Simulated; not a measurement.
# Cr3As (I4/mmm): reference runs

Reference runs on Cr3As: the cell as given.

All numbers are computed with an electronic-structure code; they aren't measurements. Logs are shortened: lines on timing, memory, paths and dates and some standing lists are left out, and cuts for length are marked.

## 1. The structure

It takes space group I4/mmm (No. 139, tetragonal). Conventional cell: a = 3.471 Å, b = 3.471 Å, c = 8.181 Å, α = 90.00°, β = 90.00°, γ = 90.00°. Around As (site symmetry 4/mmm) lie 12 Cr at 2.45 to 2.68 Å. Cr (site symmetry 4/mmm) has 4 As at 2.45 Å and 8 Cr at 2.68 Å as nearest neighbours. Cr (site symmetry -4m2) has 8 Cr at 2.45 to 2.68 Å and 4 As at 2.68 Å as nearest neighbours.

The cell comes from a database or a generator and needn't be the stable form of this composition.

## 2. Single point, PBE, collinear spin, ferromagnetic start

input.yaml reads:

```yaml
crystal:
  lattice:
    - [-1.735721, 1.735721, 4.09065]
    - [1.735721, -1.735721, 4.09065]
    - [1.735721, 1.735721, -4.09065]
  atoms:
    - { symbol: As, position: [0.0, 0.0, 0.0] }
    - { symbol: Cr, position: [0.5, 0.5, 0.0], spin: 3.0 }
    - { symbol: Cr, position: [0.25, 0.75, 0.5], spin: 3.0 }
    - { symbol: Cr, position: [0.75, 0.25, 0.5], spin: 3.0 }
hamiltonian:
  xc: pbe
  pseudopotentials: { kind: paw }
magnetization:
  spin_polarized: true
kpoints:
  mp_grid: { grid: [11, 11, 11] }
scf:
  occupations: { method: fermi_dirac, width: 0.05 }
output:
  forces: true
  stress: true
  eigenvalues: true
  write_density: true
  write_potential: true
  elf: true
  volumetric_format: npy
```

Potentials or basis: built-in PAW.

On the command line:

```bash
$ dft run input.yaml --threads 2 --pin off --max-ram 5120MiB --backend cpu --events-out ev --progress --plain --runs-dir out
```

Standard output:

```text
Warning: RAYON_NUM_THREADS=2 ignored (pool sized by the plan → 2); use --threads N
Engine: dft, x86_64-unknown-linux-gnu
Pseudopotentials: kind: paw
Pseudopotential: As, paw, valence charge 15, recommended cutoff 420 eV (normal), As.paw
Pseudopotential: Cr, paw, valence charge 14, recommended cutoff 420 eV (normal), Cr.paw
Functional definition: PBE
  parameter kappa = 0.804
  parameter beta = 0.06672455060314922
  exchange = pbe_x(kappa = kappa, mu = beta*pi^2/3)
  correlation = pbe_c(beta = beta)
Crystal: 4 atoms, lattice volume = 49.296 Å³
Basis set: ecut = 420 eV, 941 PW (Γ), exchange–correlation on 64×64×64 points (8 copies of the dense FFT grid, shifted against one another)
Bands: 40, of which v1, the nominal top of the filled ones, is band 29 counted from 1 (28 counted from 0)
Symmetry: 16 space group operations
Space group: I4/mmm (ITA 139), of the structure as read, at distance tolerance 3.7e-5 Å
Magnetic group: BNS 139.531 (UNI 1191), of the structure as read, at distance tolerance 3.7e-5 Å
k-points: 126 of 1331
Non-local potential: As, projectors of the file, l = 0: 2, l = 1: 2, l = 2: 3, l = 3: 1
Non-local potential: Cr, projectors of the file, l = 0: 3, l = 1: 2, l = 2: 3, l = 3: 1
PAW form: soft (Blöchl's): semilocal exchange-correlation on the pseudo side does not see the compensation charge
PAW one-centre angular grid: As, 590 points (default); XC on 64 Gauss nodes
PAW one-centre angular grid: Cr, 590 points (default); XC on 64 Gauss nodes
Initial density: superposition of atomic densities (chi_scale 0.1, normalization cell, long waves kept (reshape's long-wave potential 0.00 eV rms))
Starting moments: Σ|m| = 9 μB on 3 of 4 sites
Initial wavefunctions: pseudopotential atomic-orbital guess
Functional: x = pbe(κ = 0.804, μ = 0.2195149727645171), c = pbe(β = 0.06672455060314922)
SCF iter   1: F=—  HF=-14994.935315 eV  |F-HF|=—  |Δ(HF+E_count)|=         —  Δρ=2.28e-1 (↑2.28e-1 ↓1.22e-1)  dr2=8.39e0  dr2_m=1.29e1  M=1.419 μB ∫|m|=1.561 μB  β_m=0.30  ethr=3.10e-3  ⟨swp⟩=4.9  Hψ=32405  notcnv=0  defer=2
Mixer restart at iter 1: flushing history
preconditioner: auto → Kerker (q_TF=auto, 2.795 Å⁻¹)  [metal: Δε(μ)=0.008 eV  Ē_g=7.326 eV  σ=0.050 eV  W_gap=0.04  n_scr=14 (ndim 8)  ℏωp=25.4 eV  f_vac=0.000  D(μ)=3.59/eV (n_scr^D=36)]
spin=Collinear: Kerker preconditioning applied to the charge; magnetization (m = ρ↑ − ρ↓) channel mixes plain (no charge-response kernel on spin).
SCF iter   2: F=—  HF=-14990.916959 eV  |F-HF|=—  |Δ(HF+E_count)|=    4.02e0  Δρ=1.46e-1 (↑1.46e-1 ↓9.71e-2)  dr2=2.73e0  dr2_m=6.27e0  M=1.438 μB ∫|m|=1.565 μB  β_m=0.58  ethr=3.10e-3  ⟨swp⟩=2.4  Hψ=18736  notcnv=0  defer=659
SCF iter   3: F=—  HF=-14988.984333 eV  |F-HF|=—  |Δ(HF+E_count)|=    1.93e0  Δρ=3.01e-2 (↑3.01e-2 ↓2.40e-2)  dr2=1.99e-1  dr2_m=2.98e-1  M=1.077 μB ∫|m|=1.198 μB  β_m=0.66  ethr=3.10e-3  ⟨swp⟩=2.0  Hψ=14602  notcnv=0  defer=659
SCF iter   4: F=—  HF=-14988.925511 eV  |F-HF|=—  |Δ(HF+E_count)|=   5.88e-2  Δρ=1.03e-2 (↑1.03e-2 ↓8.49e-3)  dr2=5.57e-2  dr2_m=3.07e-2  M=0.922 μB ∫|m|=1.393 μB  β_m=0.83  ethr=3.49e-4  ⟨swp⟩=2.2  Hψ=17064  notcnv=0  defer=645
SCF iter   5: F=—  HF=-14988.909886 eV  |F-HF|=—  |Δ(HF+E_count)|=   1.56e-2  Δρ=3.34e-3 (↑3.34e-3 ↓2.98e-3)  dr2=1.00e-2  dr2_m=1.39e-3  M=0.839 μB ∫|m|=1.588 μB  β_m=0.73  ethr=9.78e-5  ⟨swp⟩=2.2  Hψ=18110  notcnv=0  defer=645
SCF iter   6: F=—  HF=-14988.909995 eV  |F-HF|=—  |Δ(HF+E_count)|=   1.09e-4  Δρ=1.81e-3 (↑7.53e-4 ↓1.81e-3)  dr2=2.36e-3  dr2_m=2.09e-4  M=0.860 μB ∫|m|=1.589 μB  β_m=0.78  ethr=1.76e-5  ⟨swp⟩=2.0  Hψ=19033  notcnv=0  defer=663
SCF iter   7: F=—  HF=-14988.910707 eV  |F-HF|=—  |Δ(HF+E_count)|=   7.12e-4  Δρ=8.02e-4 (↑4.27e-4 ↓8.02e-4)  dr2=3.93e-4  dr2_m=9.52e-5  M=0.868 μB ∫|m|=1.574 μB  β_m=0.85  ethr=4.13e-6  ⟨swp⟩=2.0  Hψ=15065  notcnv=0  defer=663
SCF iter   8: F=—  HF=-14988.910741 eV  |F-HF|=—  |Δ(HF+E_count)|=   3.44e-5  Δρ=5.02e-4 (↑5.02e-4 ↓3.89e-4)  dr2=1.83e-5  dr2_m=8.54e-5  M=0.869 μB ∫|m|=1.591 μB  β_m=0.88  ethr=6.89e-7  ⟨swp⟩=2.0  Hψ=15879  notcnv=0  defer=663
SCF iter   9: F=—  HF=-14988.910711 eV  |F-HF|=—  |Δ(HF+E_count)|=   3.01e-5  Δρ=1.42e-4 (↑1.42e-4 ↓7.35e-5)  dr2=2.22e-5  dr2_m=9.54e-7  M=0.867 μB ∫|m|=1.602 μB  β_m=0.94  ethr=3.22e-8  ⟨swp⟩=2.0  Hψ=17121  notcnv=0  defer=663
[... 23 lines left out ...]
SCF 2 converged in 7 iterations: F = -14988.917569 eV  dr2 = 2.55e-9
iter 1 solved again at ethr=4.45e-12 eV; its pass at ethr=3.10e-3 eV (dr2=2.54e-9 eV) is discarded
SCF iter   1: F=—  HF=-14988.917569 eV  |F-HF|=—  |Δ(HF+E_count)|=         —  Δρ=1.31e-6 (↑1.31e-6 ↓9.33e-7)  dr2=2.55e-9  dr2_m=1.32e-10  M=0.793 μB ∫|m|=3.016 μB  β_m=0.30  ethr=4.45e-12  ⟨swp⟩=1.4  Hψ=32780  notcnv=0
preconditioner: auto → Kerker (q_TF=auto, 2.795 Å⁻¹)  [metal: Δε(μ)=0.012 eV  Ē_g=6.810 eV  σ=0.050 eV  W_gap=0.06  n_scr=14 (ndim 8)  ℏωp=25.4 eV  f_vac=0.000  D(μ)=3.07/eV (n_scr^D=32)]
spin=Collinear: Kerker preconditioning applied to the charge; magnetization (m = ρ↑ − ρ↓) channel mixes plain (no charge-response kernel on spin).
SCF iter   2: F=-14988.917569 eV  HF=-14988.917569 eV  |F-HF|=5.24e-9  |Δ(HF+E_count)|=  1.49e-10  Δρ=1.62e-6 (↑1.62e-6 ↓1.29e-6)  dr2=5.46e-9  dr2_m=6.41e-11  M=0.793 μB ∫|m|=3.016 μB  ethr=4.45e-12  ⟨swp⟩=6.1  Hψ=40903  notcnv=0
SCF 3 converged in 2 iterations: F = -14988.917569 eV  dr2 = 5.46e-9
WARN: the starting moments were not kept: 1 of 3 ended reversed and 2 kept their direction, counting a site from 0.1 of the cell's largest site moment. The largest reversed, site 2 (counted from 0, in the order of the report's site_moments_mub), started with +3.0 μB and closes at -9.9e-1 μB in its sphere. The net magnetisation is 7.9e-1 μB in size, at most 0.1 of the 9 μB that the starting moments add up to as vectors. The SCF closed on another magnetic arrangement than the starting moments describe; that does not show which of the two is lower. This SCF took its magnetisation from a saved state (the deck's checkpoint.read, a session's seed or a resume), or from the single point or search that the run made first, and not from the starting moments. Where the run's atoms have moved since that state, how it is taken is a key of its own (checkpoint.density_extrapolation: follow_atoms, where typed, takes the whole of its magnetisation to them with its atoms, but for some exceptions; the density_extrapolation keyword of a session's seed is the same key). To be rid of a resumed run's state, run its deck in a fresh run directory. To be rid of the state of a single point that the run made first, give starting moments in the input or, where a deck that gives them still makes one, type scf.lower_state_search: off. To try another start, run it without that state.
SCF converged after 2 iterations
Stability not told: the lowest value that the SCF's own minimisation read on its close, 7.5e-2 (residual 7.0e-4), is positive but too near zero to vouch for directions that it does not look along: no lower mode is shown, and none is ruled out
Magnetization: 0.7929 μB (28.8964 up, 28.1036 down)
Absolute magnetization: 3.0142 μB (∫|ρ↑−ρ↓|, with the PAW one-centre terms)
Spin contamination: 0.5432 ħ² per cell (⟨S²⟩ above its minimum at these occupations)
Per-site moments (μB) at R_I (Å): [(-0.017047272094861943, 1.0125555737120138), (1.1002496998205817, 1.0125555737120138), (-0.9892809781986255, 1.0125555737120138), (0.6373378972949004, 1.0125555737120138)]
Free energy (F): -14988.917569 eV
Harris-Foulkes:  -14988.917569 eV  (|F-HF|=5.24e-9)
Internal energy: -14988.891341 eV  (E = F + TS)
E sigma→0 (E₀):  -14988.904455 eV
Entropy (-TS):   -0.026228 eV (-6.557 meV/atom)
Fermi energy:    19.067505 eV
--- Per-component energies (eV) ---
  E_band       = -559.772729
  E_kinetic    = 1141.415771
  E_local      = -4772.847229  (includes V_loc(G=0)·N_el)
  E_nonlocal   = -427.619457
  E_hartree    = 2306.868520
  E_xc         = -500.695732
  E_vxc        = -617.327991  (∫ρ·V_xc dr)
  E_paw        = -5426.882640  (= ΣΔE_a)
  E_vpaw       = -497.132091  (= ΣTr[D̂ρ^β])
  E_aug_tail   = 0.001131  (compensation charges beyond the density's cutoff)
  E_ewald      = -7309.131705
  E_smearing   = -0.026228  (= −TS)
  E_closure    = 0.000000  (closes the sum)
  Σ components = -14988.917569   (vs F -14988.917569, Δ=0.00e0)
--- Forces (eV/Å), atoms counted from 1 ---
  atom   1  As     0.00000000     0.00000000     0.00000000
  atom   2  Cr     0.00000000     0.00000000    -0.00000000
  atom   3  Cr     0.00000000     0.00000000     0.00000000
  atom   4  Cr    -0.00000000     0.00000000     0.00000000
  max |Σ_I F_I| component: 2.78e-17 eV/Å
--- Stress (GPa, compression-positive) ---
        1.900500       0.000000       0.000000
        0.000000       1.900500       0.000000
        0.000000       0.000000      -0.158024
  P = ⅓ Tr σ = 1.2143 GPa (12.143 kbar)
--- Band table (eV; the first three rows and the last of 252) ---
  k-point 0 ↑: bands = ["-52.9435", "-52.8386", "-51.9377", "-24.3976", "-24.3890", "-24.3890", "-24.2974", "-24.2974", "-24.0574", "-23.3680", "-23.2265", "-23.2265", "-17.2508", "-17.2291", "-17.2291", "-17.2180", "-17.1993", "5.1906", "14.0047", "14.3643", "15.5611", "15.5611", "16.2375", "16.3399", "16.6408", "17.8868", "17.8868", "18.4377", "18.5537", "19.6990", "20.2306", "20.2306", "21.2095", "21.4002", "21.4002", "21.6341", "22.2453", "25.7730", "26.4866", "26.4866"]
  k-point 1 ↑: bands = ["-52.9419", "-52.8385", "-51.9392", "-24.4066", "-24.3905", "-24.3864", "-24.2943", "-24.2750", "-24.0590", "-23.3694", "-23.2561", "-23.2242", "-17.2499", "-17.2294", "-17.2290", "-17.2165", "-17.1983", "5.3624", "14.0327", "14.4971", "14.9515", "15.2254", "16.4244", "16.5996", "16.7456", "17.6767", "17.9562", "18.4221", "18.7061", "19.7165", "20.1835", "20.4279", "20.7153", "21.0081", "21.4531", "21.8494", "23.0096", "25.1943", "26.0630", "26.3849"]
  k-point 2 ↑: bands = ["-52.9375", "-52.8384", "-51.9425", "-24.4230", "-24.3955", "-24.3930", "-24.2787", "-24.2340", "-24.0644", "-23.3731", "-23.3117", "-23.2179", "-17.2482", "-17.2301", "-17.2290", "-17.2137", "-17.1955", "5.8317", "13.6820", "14.1004", "14.7692", "15.1213", "16.6863", "16.6987", "17.1816", "17.3693", "17.9291", "18.3966", "18.9165", "19.6491", "20.0227", "20.4518", "20.5729", "21.0983", "21.2850", "21.4179", "23.4474", "24.2171", "26.2334", "27.4009"]
  k-point 125 ↓: bands = ["-53.0289", "-52.1424", "-51.7376", "-24.4691", "-24.4544", "-24.4533", "-23.5635", "-23.4574", "-23.4537", "-23.1457", "-23.1440", "-23.1298", "-17.2511", "-17.2356", "-17.2356", "-17.2208", "-17.2106", "5.9099", "11.6039", "14.8603", "15.6554", "16.2577", "16.3291", "16.4827", "17.0113", "17.1507", "17.6101", "19.3308", "19.5672", "19.9561", "20.2012", "20.7499", "20.8867", "21.0179", "21.1691", "21.9516", "24.8027", "24.9275", "27.9351", "28.9107"]
```

Run time: 5.3 min. Hardware: 2 threads of Intel Xeon at 2.50GHz (Skylake/Cascade Lake), shared host; peak memory 1.7 GiB.

What came out:

```
Free energy            : -14988.9176 eV
Pressure               : 1.2 GPa
Band gap on the k mesh : none (metal or under the smearing width)
Net moment             : 0.79 μB per cell
Absolute moment        : 3.01 μB per cell
Site moments           : As -0.02; Cr +1.10, -0.99, +0.64 μB
```

Levels at points of the mesh, in eV from the Fermi level:
Spin up:
```
           k point  band 27  band 28  band 29  band 30  band 31  band 32
(0.00, 0.00, 0.00)    -1.18    -0.63    -0.51     0.63     1.16     1.16
```
Spin down:
```csv
k point,band 25,band 26,band 27,band 28,band 29,band 30,band 31,band 32
"(0.00, 0.00, 0.00)",-1.74,-0.62,-0.62,-0.22,0.11,0.58,1.05,1.05
```

Caveat: the starting moments weren't kept.
